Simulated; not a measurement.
# Al₂H₄Br₂: a few dozen steps of dynamics

What does Al₂H₄Br₂ do in its first 15 fs at constant energy, with the temperature set to 500 K?

The runs use an electronic-structure code, Gaussian basis; PBE/def2-SVP.

## 1. The geometry

The structure was relaxed beforehand with PBE0-D4 in a triple-zeta def2 set.

SMILES `[AlH2-]1[Br+][AlH2-][Br+]1`, 8 atoms, charge 0, spin multiplicity 1.

Atoms are counted from 1 here; the program's logs count them from 0.

Bond lengths: Al1–Br2 2.464 Å, Al1–Br4 2.464 Å, Al1–H5 1.574 Å, Al1–H6 1.574 Å, Br2–Al3 2.464 Å, Al3–Br4 2.464 Å, Al3–H7 1.574 Å, Al3–H8 1.574 Å. Angles: Br2–Al1–Br4 93.3°, Br2–Al1–H5 107.7°, Br2–Al1–H6 107.7°, Br4–Al1–H5 107.7°, Br4–Al1–H6 107.7°, H5–Al1–H6 127.4°, Al1–Br2–Al3 86.7°, Br2–Al3–Br4 93.3°, Br2–Al3–H7 107.7°, Br2–Al3–H8 107.7°, Br4–Al3–H7 107.7°, Br4–Al3–H8 107.7°, H7–Al3–H8 127.4°, Al1–Br4–Al3 86.7°.

## 2. Dynamics

Contents of in.yaml:

```yaml
crystal:
  periodic: [false, false, false]
  atoms:
    - {symbol: Al, position_ang: [-0.756826, 1.488660, -0.271106]}
    - {symbol: Br, position_ang: [1.346385, 0.836403, 0.833900]}
    - {symbol: Al, position_ang: [0.756758, -1.488683, 0.271076]}
    - {symbol: Br, position_ang: [-1.345568, -0.836285, -0.835494]}
    - {symbol: H, position_ang: [-0.384859, 2.226574, -1.610209]}
    - {symbol: H, position_ang: [-1.752481, 1.976771, 0.845534]}
    - {symbol: H, position_ang: [1.752785, -1.978144, -0.844475]}
    - {symbol: H, position_ang: [0.383805, -2.225275, 1.610784]}
basis:
  gaussian: {orbitals: def2-SVP}
hamiltonian: {xc: {name: PBE}}
md: {timestep: 0.5 fs, n_steps: 30, ensemble: nve, temperature: 500, initial_velocities: maxwell_boltzmann, seed: 641}
```

Launch:

```console
dft run in.yaml --threads 4 --pin off --events-out ev --progress --plain --max-ram 10444MiB
```

What it wrote:

```text
Functional definition: PBE
  name "PBE"
  cite "Perdew, Burke & Ernzerhof, Phys. Rev. Lett. 77, 3865 (1996) doi:10.1103/PhysRevLett.77.3865"
  parent pbe
  parameter kappa = 0.804
  parameter beta = 0.06672455060314922
  exchange = pbe_x(kappa = kappa, mu = beta*pi^2/3)
  correlation = pbe_c(beta = beta)
1308 factors; their error is unknown
mean field evaluation 1: about -153303.7179 eV, gradient 2.1e1 eV
mean field evaluation 2: about -153304.5852 eV, gradient 1.4e1 eV
mean field evaluation 4: about -153305.3605 eV, gradient 6.4e-1 eV
mean field evaluation 8: about -153305.2247 eV, gradient 1.4e-1 eV
mean field -153305.22469762 eV, -5633.8630936240 hartree, gradient 5.3e-5 eV, S^2 0.000000; 0 other end points of the search recorded, 0 dependent functions left out
the calculation of the forces begins
reference -153305.22474296 eV, -5633.8630952904 hartree; 50, 50 occupied and 70, 70 virtual orbitals, 1308 factors
md step     0: t =     0.00 fs  T =   500.0 K  F+E_penalty+E_count = -153305.22469762 eV  E_kin = 0.387780 eV  conserved = -153304.83691762 eV  (22 SCF iters)
these checks for a lower state are left out or cut short: starts, cluster_reference, orbital_swaps, neighbouring_geometries, increment
1308 factors; their error is unknown
mean field evaluation 16: about -153305.3575 eV, gradient 8.3e-4 eV
mean field -153305.22031425 eV, -5633.8629325382 hartree, gradient 2.2e-5 eV, S^2 0.000000; 0 other end points of the search recorded, 0 dependent functions left out
the calculation of the forces begins
reference -153305.22035960 eV, -5633.8629342046 hartree; 50, 50 occupied and 70, 70 virtual orbitals, 1308 factors
md step     1: t =     0.50 fs  T =   494.4 K  F+E_penalty+E_count = -153305.22031425 eV  E_kin = 0.383423 eV  conserved = -153304.83689130 eV  (27 SCF iters)
these checks for a lower state are left out or cut short: starts, cluster_reference, orbital_swaps, neighbouring_geometries, increment
1308 factors; their error is unknown
mean field -153305.21366796 eV, -5633.8626882914 hartree, gradient 2.2e-5 eV, S^2 0.000000; 0 other end points of the search recorded, 0 dependent functions left out
the calculation of the forces begins
reference -153305.21371330 eV, -5633.8626899578 hartree; 50, 50 occupied and 70, 70 virtual orbitals, 1308 factors
md step     2: t =     1.00 fs  T =   485.9 K  F+E_penalty+E_count = -153305.21366796 eV  E_kin = 0.376811 eV  conserved = -153304.83685676 eV  (27 SCF iters)
[... from here on, the SCF cycles and remarks between the steps are left out ...]
md step     3: t =     1.50 fs  T =   475.1 K  F+E_penalty+E_count = -153305.20530385 eV  E_kin = 0.368486 eV  conserved = -153304.83681832 eV  (27 SCF iters)
md step     4: t =     2.00 fs  T =   463.0 K  F+E_penalty+E_count = -153305.19582851 eV  E_kin = 0.359046 eV  conserved = -153304.83678203 eV  (27 SCF iters)
md step     5: t =     2.50 fs  T =   450.1 K  F+E_penalty+E_count = -153305.18581981 eV  E_kin = 0.349067 eV  conserved = -153304.83675325 eV  (27 SCF iters)
md step     6: t =     3.00 fs  T =   437.1 K  F+E_penalty+E_count = -153305.17574224 eV  E_kin = 0.339006 eV  conserved = -153304.83673608 eV  (27 SCF iters)
md step     7: t =     3.50 fs  T =   424.4 K  F+E_penalty+E_count = -153305.16588248 eV  E_kin = 0.329150 eV  conserved = -153304.83673212 eV  (27 SCF iters)
md step     8: t =     4.00 fs  T =   412.1 K  F+E_penalty+E_count = -153305.15632102 eV  E_kin = 0.319580 eV  conserved = -153304.83674061 eV  (27 SCF iters)
md step     9: t =     4.50 fs  T =   400.0 K  F+E_penalty+E_count = -153305.14694427 eV  E_kin = 0.310186 eV  conserved = -153304.83675808 eV  (27 SCF iters)
md step    10: t =     5.00 fs  T =   387.7 K  F+E_penalty+E_count = -153305.13749579 eV  E_kin = 0.300716 eV  conserved = -153304.83677986 eV  (27 SCF iters)
md step    11: t =     5.50 fs  T =   375.0 K  F+E_penalty+E_count = -153305.12765099 eV  E_kin = 0.290851 eV  conserved = -153304.83679962 eV  (27 SCF iters)
md step    12: t =     6.00 fs  T =   361.4 K  F+E_penalty+E_count = -153305.11710407 eV  E_kin = 0.280291 eV  conserved = -153304.83681333 eV  (27 SCF iters)
md step    13: t =     6.50 fs  T =   346.6 K  F+E_penalty+E_count = -153305.10563973 eV  E_kin = 0.268822 eV  conserved = -153304.83681780 eV  (28 SCF iters)
md step    14: t =     7.00 fs  T =   330.6 K  F+E_penalty+E_count = -153305.09318436 eV  E_kin = 0.256373 eV  conserved = -153304.83681182 eV  (28 SCF iters)
md step    15: t =     7.50 fs  T =   313.4 K  F+E_penalty+E_count = -153305.07982652 eV  E_kin = 0.243030 eV  conserved = -153304.83679613 eV  (28 SCF iters)
md step    16: t =     8.00 fs  T =   295.3 K  F+E_penalty+E_count = -153305.06580777 eV  E_kin = 0.229035 eV  conserved = -153304.83677259 eV  (26 SCF iters)
md step    17: t =     8.50 fs  T =   276.9 K  F+E_penalty+E_count = -153305.05149185 eV  E_kin = 0.214748 eV  conserved = -153304.83674432 eV  (28 SCF iters)
md step    18: t =     9.00 fs  T =   258.7 K  F+E_penalty+E_count = -153305.03731856 eV  E_kin = 0.200604 eV  conserved = -153304.83671434 eV  (28 SCF iters)
md step    19: t =     9.50 fs  T =   241.2 K  F+E_penalty+E_count = -153305.02375488 eV  E_kin = 0.187069 eV  conserved = -153304.83668598 eV  (28 SCF iters)
md step    20: t =    10.00 fs  T =   225.1 K  F+E_penalty+E_count = -153305.01124703 eV  E_kin = 0.174586 eV  conserved = -153304.83666146 eV  (28 SCF iters)
md step    21: t =    10.50 fs  T =   210.9 K  F+E_penalty+E_count = -153305.00018255 eV  E_kin = 0.163540 eV  conserved = -153304.83664258 eV  (28 SCF iters)
md step    22: t =    11.00 fs  T =   198.9 K  F+E_penalty+E_count = -153304.99086168 eV  E_kin = 0.154231 eV  conserved = -153304.83663065 eV  (28 SCF iters)
md step    23: t =    11.50 fs  T =   189.4 K  F+E_penalty+E_count = -153304.98347849 eV  E_kin = 0.146853 eV  conserved = -153304.83662578 eV  (28 SCF iters)
md step    24: t =    12.00 fs  T =   182.4 K  F+E_penalty+E_count = -153304.97811363 eV  E_kin = 0.141485 eV  conserved = -153304.83662829 eV  (28 SCF iters)
md step    25: t =    12.50 fs  T =   178.1 K  F+E_penalty+E_count = -153304.97473229 eV  E_kin = 0.138095 eV  conserved = -153304.83663745 eV  (28 SCF iters)
md step    26: t =    13.00 fs  T =   176.1 K  F+E_penalty+E_count = -153304.97319153 eV  E_kin = 0.136539 eV  conserved = -153304.83665276 eV  (28 SCF iters)
md step    27: t =    13.50 fs  T =   176.1 K  F+E_penalty+E_count = -153304.97325167 eV  E_kin = 0.136579 eV  conserved = -153304.83667285 eV  (28 SCF iters)
md step    28: t =    14.00 fs  T =   177.8 K  F+E_penalty+E_count = -153304.97459601 eV  E_kin = 0.137900 eV  conserved = -153304.83669647 eV  (28 SCF iters)
md step    29: t =    14.50 fs  T =   180.7 K  F+E_penalty+E_count = -153304.97685539 eV  E_kin = 0.140134 eV  conserved = -153304.83672145 eV  (28 SCF iters)
these checks for a lower state are left out or cut short: starts, cluster_reference, orbital_swaps, neighbouring_geometries, increment
1308 factors; their error is unknown
mean field -153304.97964103 eV, -5633.8540879604 hartree, gradient 2.2e-5 eV, S^2 0.000000; 0 other end points of the search recorded, 0 dependent functions left out
the calculation of the forces begins
reference -153304.97968669 eV, -5633.8540896386 hartree; 50, 50 occupied and 70, 70 virtual orbitals, 1308 factors
1308 factors; their error is unknown
mean field evaluation 256: about -153304.9796 eV, gradient 3.9e-3 eV
mean field -153304.97964103 eV, -5633.8540879604 hartree, gradient 2.1e-5 eV, S^2 0.000000; 1 other end points of the search recorded, 0 dependent functions left out
the calculation of the forces begins
reference -153304.97968669 eV, -5633.8540896386 hartree; 50, 50 occupied and 70, 70 virtual orbitals, 1308 factors
md step    30: t =    15.00 fs  T =   184.2 K  F+E_penalty+E_count = -153304.97964103 eV  E_kin = 0.142896 eV  conserved = -153304.83674547 eV  (26 SCF iters)
Total energy: -153304.97968669 eV, -5633.8540896386 hartree
Atom 0 at    -0.759468     1.520392    -0.321400 Å, force    -0.045663     0.196054     0.075749 eV/Å
Atom 1 at     1.318134     0.809729     0.835620 Å, force     0.335213     0.468361    -0.128978 eV/Å
Atom 2 at     0.751518    -1.461406     0.198298 Å, force     0.347079    -1.131528     1.307977 eV/Å
Atom 3 at    -1.313051    -0.828551    -0.797938 Å, force    -0.654562    -0.050378    -0.657041 eV/Å
Atom 4 at    -0.647816     2.326919    -1.676149 Å, force     0.265816    -0.068609    -0.174188 eV/Å
Atom 5 at    -1.655067     2.031171     0.851242 Å, force    -0.274210     0.059941     0.314299 eV/Å
Atom 6 at     1.885262    -2.258301    -0.579934 Å, force    -0.024044     0.289162    -0.436362 eV/Å
Atom 7 at     0.289626    -2.177984     1.587374 Å, force     0.050371     0.236998    -0.301455 eV/Å
Dipole moment:    -0.027803     0.136661    -0.176300 e Å
```

Run time: 40 s. Hardware: 4 threads of Arm Neoverse V2, shared host.

## 3. Frames and traces

One row in 2; energies are counted from the first frame:

| time (fs) | T (K) | potential (meV) | conserved (meV) | Al3–H8 (Å) |
| --- | --- | --- | --- | --- |
| 0.0 | 500 | 0.0 | 0.00 | 1.574 |
| 1.0 | 486 | 11.0 | 0.06 | 1.557 |
| 2.0 | 463 | 28.9 | 0.14 | 1.545 |
| 3.0 | 437 | 49.0 | 0.18 | 1.539 |
| 4.0 | 412 | 68.4 | 0.18 | 1.541 |
| 5.0 | 388 | 87.2 | 0.14 | 1.550 |
| 6.0 | 361 | 107.6 | 0.10 | 1.564 |
| 7.0 | 331 | 131.5 | 0.11 | 1.583 |
| 8.0 | 295 | 158.9 | 0.14 | 1.603 |
| 9.0 | 259 | 187.4 | 0.20 | 1.621 |
| 10.0 | 225 | 213.5 | 0.26 | 1.637 |
| 11.0 | 199 | 233.8 | 0.29 | 1.648 |
| 12.0 | 182 | 246.6 | 0.29 | 1.652 |
| 13.0 | 176 | 251.5 | 0.26 | 1.651 |
| 14.0 | 178 | 250.1 | 0.22 | 1.643 |
| 15.0 | 184 | 245.1 | 0.17 | 1.630 |

Positions (Å) and forces (eV/Å) at 15.0 fs:

```xyz
8

Al   -0.759    1.520   -0.321   -0.046    0.196    0.076
Br    1.318    0.810    0.836    0.335    0.468   -0.129
Al    0.752   -1.461    0.198    0.347   -1.132    1.308
Br   -1.313   -0.829   -0.798   -0.655   -0.050   -0.657
H    -0.648    2.327   -1.676    0.266   -0.069   -0.174
H    -1.655    2.031    0.851   -0.274    0.060    0.314
H     1.885   -2.258   -0.580   -0.024    0.289   -0.436
H     0.290   -2.178    1.587    0.050    0.237   -0.301
```

## 4. Results

```
                              quantity                          value
                                length             30 steps of 0.5 fs
     temperature, first and last frame                     500, 184 K
              temperature, second half  mean 217 K, from 176 to 313 K
                swing of the potential                        252 meV
largest change of the conserved energy                       0.29 meV
                       range of Al3–H8               1.539 to 1.652 Å
```

**Reading.** The conserved energy moves by 0.29 meV, 0.1 % of the potential's swing, so the step is short enough for this stretch. Al3–H8 swings most, by 0.11 Å; no bond breaks. A run of 15 fs gives no averages.
